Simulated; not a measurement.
# C₃H₆BFO: a spread of methods and bases, part 2 of 2

Gaussian basis; the settings change from run to run. Earlier steps stand in the parts before.

### 7 wB97X-V/cc-pVTZ

Options: density fitting with cc-pVTZ-jkfit, high accuracy.

Contents of in.yaml:

```yaml
crystal:
  periodic: [false, false, false]
  atoms:
    - {symbol: B, position_ang: [0.116727, -1.730461, 0.412626]}
    - {symbol: C, position_ang: [0.121113, -0.170753, 0.399332]}
    - {symbol: O, position_ang: [1.421971, -0.838283, -0.046322]}
    - {symbol: C, position_ang: [-0.428891, 0.635814, -0.688556]}
    - {symbol: C, position_ang: [-0.856270, 1.881123, -0.557255]}
    - {symbol: F, position_ang: [-0.767271, 2.551770, 0.597495]}
    - {symbol: H, position_ang: [-0.315371, -2.317260, -0.534612]}
    - {symbol: H, position_ang: [0.325510, -2.295671, 1.447754]}
    - {symbol: H, position_ang: [0.293824, 0.380728, 1.318718]}
    - {symbol: H, position_ang: [2.053960, -0.786410, 0.679048]}
    - {symbol: H, position_ang: [-0.558555, 0.168228, -1.657963]}
    - {symbol: H, position_ang: [-1.329747, 2.466074, -1.336263]}
basis:
  gaussian: {orbitals: cc-pVTZ, fitting: {mean_field: cc-pVTZ-jkfit}}
hamiltonian: {xc: {name: wB97X-V}}
accuracy: high
```

The run is started by

```
$ dft run in.yaml --threads 4 --pin off --events-out ev --progress --plain --max-ram 10444MiB
```

What it wrote, cut to the lines that bear on the results:

```text
Functional definition: wB97X-V
  name "wB97X-V"
  cite "Mardirossian & Head-Gordon, Phys. Chem. Chem. Phys. 16, 9904 (2014) doi:10.1039/C3CP54374A"
  cite "Becke, J. Chem. Phys. 107, 8554 (1997) doi:10.1063/1.475007"
  cite "Vydrov & Van Voorhis, J. Chem. Phys. 133, 244103 (2010) doi:10.1063/1.3521275"
[...]
      + integral(e_c_pw_opposite_spin*poly(b97_u_opposite, cos0, cos1)) + vv10(b, c)
654 factors; integrals over basis functions are off by at most 8.3e-1 eV
654 factors; integrals over basis functions are off by at most 1.1e-7 eV
[...]
mean field -8647.80063377 eV, -317.8008116014 hartree, gradient 3.4e-8 eV, S^2 0.000000; 0 other end points of the search recorded, 0 dependent functions left out
reference -8647.80063358 eV, -317.8008115941 hartree; 23, 23 occupied and 241, 241 virtual orbitals, 654 factors
Total energy: -8647.80063358 eV, -317.8008115941 hartree
```

Wall time 20 s (4 threads of Arm Neoverse V2, shared host); peak memory 0.96 GiB.

### 8 BLYP/cc-pVTZ

This run has charge -1, multiplicity 2, D3(BJ) with three-body dispersion.

Edit in.yaml of step 7 so:

```diff
@@ -16,4 +16,6 @@
 basis:
-  gaussian: {orbitals: cc-pVTZ, fitting: {mean_field: cc-pVTZ-jkfit}}
-hamiltonian: {xc: {name: wB97X-V}}
-accuracy: high
+  gaussian: {orbitals: cc-pVTZ}
+total_charge: -1
+magnetization: {spin_polarized: true, initial_magnetization: 1}
+hamiltonian: {xc: {name: BLYP}, dispersion: d3bjatm}
+output: {forces: true}
```

Launched as before.

What it wrote, cut to the lines that bear on the results:

```text
Functional definition: BLYP
  name "BLYP"
  cite "Becke, Phys. Rev. A 38, 3098 (1988) doi:10.1103/PhysRevA.38.3098"
  cite "Lee, Yang & Parr, Phys. Rev. B 37, 785 (1988) doi:10.1103/PhysRevB.37.785"
[...]
1377 factors; their error is unknown
[...]
mean field -8646.83764194 eV, -317.7654223042 hartree, gradient 1.4e-5 eV, S^2 0.751767; 3 other end points of the search recorded, 0 dependent functions left out
[...]
reference -8646.83801600 eV, -317.7654360506 hartree; 24, 23 occupied and 240, 241 virtual orbitals, 1377 factors
Total energy: -8647.30557022 eV, -317.7826183515 hartree
Atom 0 at     0.116727    -1.730461     0.412626 Å, force     0.008648     0.220080     0.067916 eV/Å
Atom 1 at     0.121113    -0.170753     0.399332 Å, force    -2.360997     0.482876    -0.275524 eV/Å
Atom 2 at     1.421971    -0.838283    -0.046322 Å, force     0.798433    -0.862362    -2.135730 eV/Å
Atom 3 at    -0.428891     0.635814    -0.688556 Å, force     0.593881    -2.086508     0.497512 eV/Å
Atom 4 at    -0.856270     1.881123    -0.557255 Å, force    -0.986667     1.289465    -1.906007 eV/Å
Atom 5 at    -0.767271     2.551770     0.597495 Å, force     0.168792     1.216074     2.037270 eV/Å
Atom 6 at    -0.315371    -2.317260    -0.534612 Å, force    -0.164536    -0.202324    -0.139996 eV/Å
Atom 7 at     0.325510    -2.295671     1.447754 Å, force    -0.141784    -0.232895     0.149408 eV/Å
Atom 8 at     0.293824     0.380728     1.318718 Å, force     0.114247     0.077101     0.153740 eV/Å
Atom 9 at     2.053960    -0.786410     0.679048 Å, force     2.196878     0.059795     1.894914 eV/Å
Atom 10 at    -0.558555     0.168228    -1.657963 Å, force    -0.225097    -0.189542    -0.147430 eV/Å
Atom 11 at    -1.329747     2.466074    -1.336263 Å, force    -0.001798     0.228239    -0.196074 eV/Å
Dipole moment:    -0.348599     0.787684    -0.184860 e Å
```

Wall time 6.5 s (4 threads of Arm Neoverse V2, shared host).

Largest force 2.902 eV/Å, ⟨S²⟩ 0.752.

### 9 revPBE/aug-pcseg-2

Options: atoms shaken by 0.15 Å, D4 dispersion.

Contents of in.yaml:

```yaml
crystal:
  periodic: [false, false, false]
  atoms:
    - {symbol: B, position_ang: [0.093852, -2.219569, 0.442522]}
    - {symbol: C, position_ang: [0.271197, -0.309205, 0.412609]}
    - {symbol: O, position_ang: [1.562010, -1.036510, 0.112664]}
    - {symbol: C, position_ang: [-0.464601, 0.434978, -0.778030]}
    - {symbol: C, position_ang: [-0.790658, 2.116879, -0.531968]}
    - {symbol: F, position_ang: [-0.782991, 2.431041, 0.552091]}
    - {symbol: H, position_ang: [-0.494085, -2.351106, -0.345572]}
    - {symbol: H, position_ang: [0.206127, -2.313705, 1.467893]}
    - {symbol: H, position_ang: [0.333432, 0.462797, 1.316829]}
    - {symbol: H, position_ang: [2.118831, -0.948210, 0.624143]}
    - {symbol: H, position_ang: [-0.611303, 0.242893, -1.653060]}
    - {symbol: H, position_ang: [-1.304649, 2.162244, -1.195758]}
basis:
  gaussian: {orbitals: aug-pcseg-2}
hamiltonian: {xc: {name: revPBE}, dispersion: d4}
output: {forces: true}
```

Same command.

What it wrote, cut to the lines that bear on the results:

```text
Functional definition: revPBE
  name "revPBE"
  cite "Zhang & Yang, Phys. Rev. Lett. 80, 890 (1998) doi:10.1103/PhysRevLett.80.890"
  cite "Perdew, Burke & Ernzerhof, Phys. Rev. Lett. 77, 3865 (1996) doi:10.1103/PhysRevLett.77.3865"
[...]
1564 factors; their error is unknown
[...]
mean field -8636.58655855 eV, -317.3887019382 hartree, gradient 1.4e-5 eV, S^2 0.000000; 0 other end points of the search recorded, 0 dependent functions left out
[...]
reference -8636.58665667 eV, -317.3887055438 hartree; 23, 23 occupied and 391, 391 virtual orbitals, 1564 factors
Total energy: -8637.30496930 eV, -317.4151030462 hartree
Atom 0 at     0.093852    -2.219569     0.442522 Å, force     4.084883     6.347226     2.063547 eV/Å
Atom 1 at     0.271197    -0.309205     0.412609 Å, force    -2.138291     0.792476    -1.101098 eV/Å
Atom 2 at     1.562010    -1.036510     0.112664 Å, force   -17.098745    -2.929172   -16.184960 eV/Å
Atom 3 at    -0.464601     0.434978    -0.778030 Å, force     3.430733     7.030530    13.332082 eV/Å
Atom 4 at    -0.790658     2.116879    -0.531968 Å, force    12.463446   -15.233941    -1.420001 eV/Å
Atom 5 at    -0.782991     2.431041     0.552091 Å, force    -0.329608     6.464891    14.787650 eV/Å
Atom 6 at    -0.494085    -2.351106    -0.345572 Å, force    -3.970158    -1.965882    -6.688147 eV/Å
Atom 7 at     0.206127    -2.313705     1.467893 Å, force     0.756978    -1.651492     5.304246 eV/Å
Atom 8 at     0.333432     0.462797     1.316829 Å, force     0.244538    -1.991679    -1.519394 eV/Å
Atom 9 at     2.118831    -0.948210     0.624143 Å, force    15.928877     2.591756    15.445463 eV/Å
Atom 10 at    -0.611303     0.242893    -1.653060 Å, force    -1.290026    -3.105698   -10.201848 eV/Å
Atom 11 at    -1.304649     2.162244    -1.195758 Å, force   -12.082626     3.650984   -13.817540 eV/Å
Dipole moment:     0.129003     0.262072     0.165232 e Å
```

Run time: 6 s. Hardware: 4 threads of Arm Neoverse V2, shared host; peak memory 0.74 GiB.

Largest force 23.726 eV/Å, dipole 1.61 D.

### 10 RPBE/6-31G

This run has charge -1, multiplicity 2, D3(BJ) with three-body dispersion.

Contents of in.yaml:

```yaml
crystal:
  periodic: [false, false, false]
  atoms:
    - {symbol: B, position_ang: [0.116727, -1.730461, 0.412626]}
    - {symbol: C, position_ang: [0.121113, -0.170753, 0.399332]}
    - {symbol: O, position_ang: [1.421971, -0.838283, -0.046322]}
    - {symbol: C, position_ang: [-0.428891, 0.635814, -0.688556]}
    - {symbol: C, position_ang: [-0.856270, 1.881123, -0.557255]}
    - {symbol: F, position_ang: [-0.767271, 2.551770, 0.597495]}
    - {symbol: H, position_ang: [-0.315371, -2.317260, -0.534612]}
    - {symbol: H, position_ang: [0.325510, -2.295671, 1.447754]}
    - {symbol: H, position_ang: [0.293824, 0.380728, 1.318718]}
    - {symbol: H, position_ang: [2.053960, -0.786410, 0.679048]}
    - {symbol: H, position_ang: [-0.558555, 0.168228, -1.657963]}
    - {symbol: H, position_ang: [-1.329747, 2.466074, -1.336263]}
basis:
  gaussian: {orbitals: 6-31G}
total_charge: -1
magnetization: {spin_polarized: true, initial_magnetization: 1}
hamiltonian: {xc: {name: RPBE}, dispersion: d3bjatm}
output: {forces: true}
```

Same command.

What it wrote, cut to the lines that bear on the results:

```text
Functional definition: RPBE
  name "RPBE"
  cite "Hammer, Hansen & Nørskov, Phys. Rev. B 59, 7413 (1999) doi:10.1103/PhysRevB.59.7413"
  cite "Perdew, Burke & Ernzerhof, Phys. Rev. Lett. 77, 3865 (1996) doi:10.1103/PhysRevLett.77.3865"
[...]
849 factors; integrals over basis functions are off by at most 2.4e-4 eV
[...]
mean field -8642.84836605 eV, -317.6188191193 hartree, gradient 6.4e-5 eV, S^2 0.752228; 1 other end points of the search recorded, 0 dependent functions left out
[...]
reference -8642.84839497 eV, -317.6188201821 hartree; 24, 23 occupied and 42, 43 virtual orbitals, 849 factors
Total energy: -8643.97184441 eV, -317.6601061877 hartree
Atom 0 at     0.116727    -1.730461     0.412626 Å, force    -0.468016    -0.022918     0.058721 eV/Å
Atom 1 at     0.121113    -0.170753     0.399332 Å, force    -3.982960     1.436793    -0.268349 eV/Å
Atom 2 at     1.421971    -0.838283    -0.046322 Å, force     2.182895    -1.299049    -3.159321 eV/Å
Atom 3 at    -0.428891     0.635814    -0.688556 Å, force     0.908997    -3.313162     0.563354 eV/Å
Atom 4 at    -0.856270     1.881123    -0.557255 Å, force    -1.331659     1.636150    -3.245392 eV/Å
Atom 5 at    -0.767271     2.551770     0.597495 Å, force     0.269662     2.185637     3.757141 eV/Å
Atom 6 at    -0.315371    -2.317260    -0.534612 Å, force    -0.248327    -0.361471    -0.294011 eV/Å
Atom 7 at     0.325510    -2.295671     1.447754 Å, force    -0.034664    -0.395159     0.402472 eV/Å
Atom 8 at     0.293824     0.380728     1.318718 Å, force     0.059247     0.222477     0.389535 eV/Å
Atom 9 at     2.053960    -0.786410     0.679048 Å, force     3.019317    -0.027874     2.458588 eV/Å
Atom 10 at    -0.558555     0.168228    -1.657963 Å, force    -0.284093    -0.374389    -0.272879 eV/Å
Atom 11 at    -1.329747     2.466074    -1.336263 Å, force    -0.090399     0.312965    -0.389860 eV/Å
Dipole moment:    -0.033440     0.628816    -0.025916 e Å
```

Run time: 1.4 s. Hardware: 4 threads of Arm Neoverse V2, shared host.

Largest force 4.355 eV/Å, ⟨S²⟩ 0.752.

### 11 The runs in one table

```tsv
level	charge	multiplicity	geometry	functions	energy (eV)	time
BHLYP/aug-cc-pVDZ	1	2	relaxed	192	-8634.394	3.4 s
wB97/x2c-TZVPPall	0	3	shaken	270	-8649.930	9 s
PBEsol/ANO-RCC-VTZP	0	1	shaken, point charge	264	-8614.124	6 s
r2SCANh/6-31++G**	1	2	shaken	150	-8629.131	6.5 s
PBE-QIDH/pcseg-2	0	1	relaxed, point charge	264	-8639.211	2 s
wB97X-V/cc-pVTZ	0	1	relaxed	264	-8647.801	20 s
BLYP/cc-pVTZ	-1	2	relaxed	264	-8647.306	6.5 s
revPBE/aug-pcseg-2	0	1	shaken	414	-8637.305	6 s
RPBE/6-31G	-1	2	relaxed	66	-8643.972	1.4 s
```

### 12 Results

This closing draws on all 2 parts.

| quantity | value |
| --- | --- |
| runs | 9 |
| quickest | RPBE/6-31G, 1.4 s |
| slowest | wB97X-V/cc-pVTZ, 20 s |

What this shows: The runs differ in state or geometry as well as level, so their energies can't be set against each other. wB97X-V/cc-pVTZ took 14 times as long as RPBE/6-31G. The jobs differ in tasks and options as well as level.
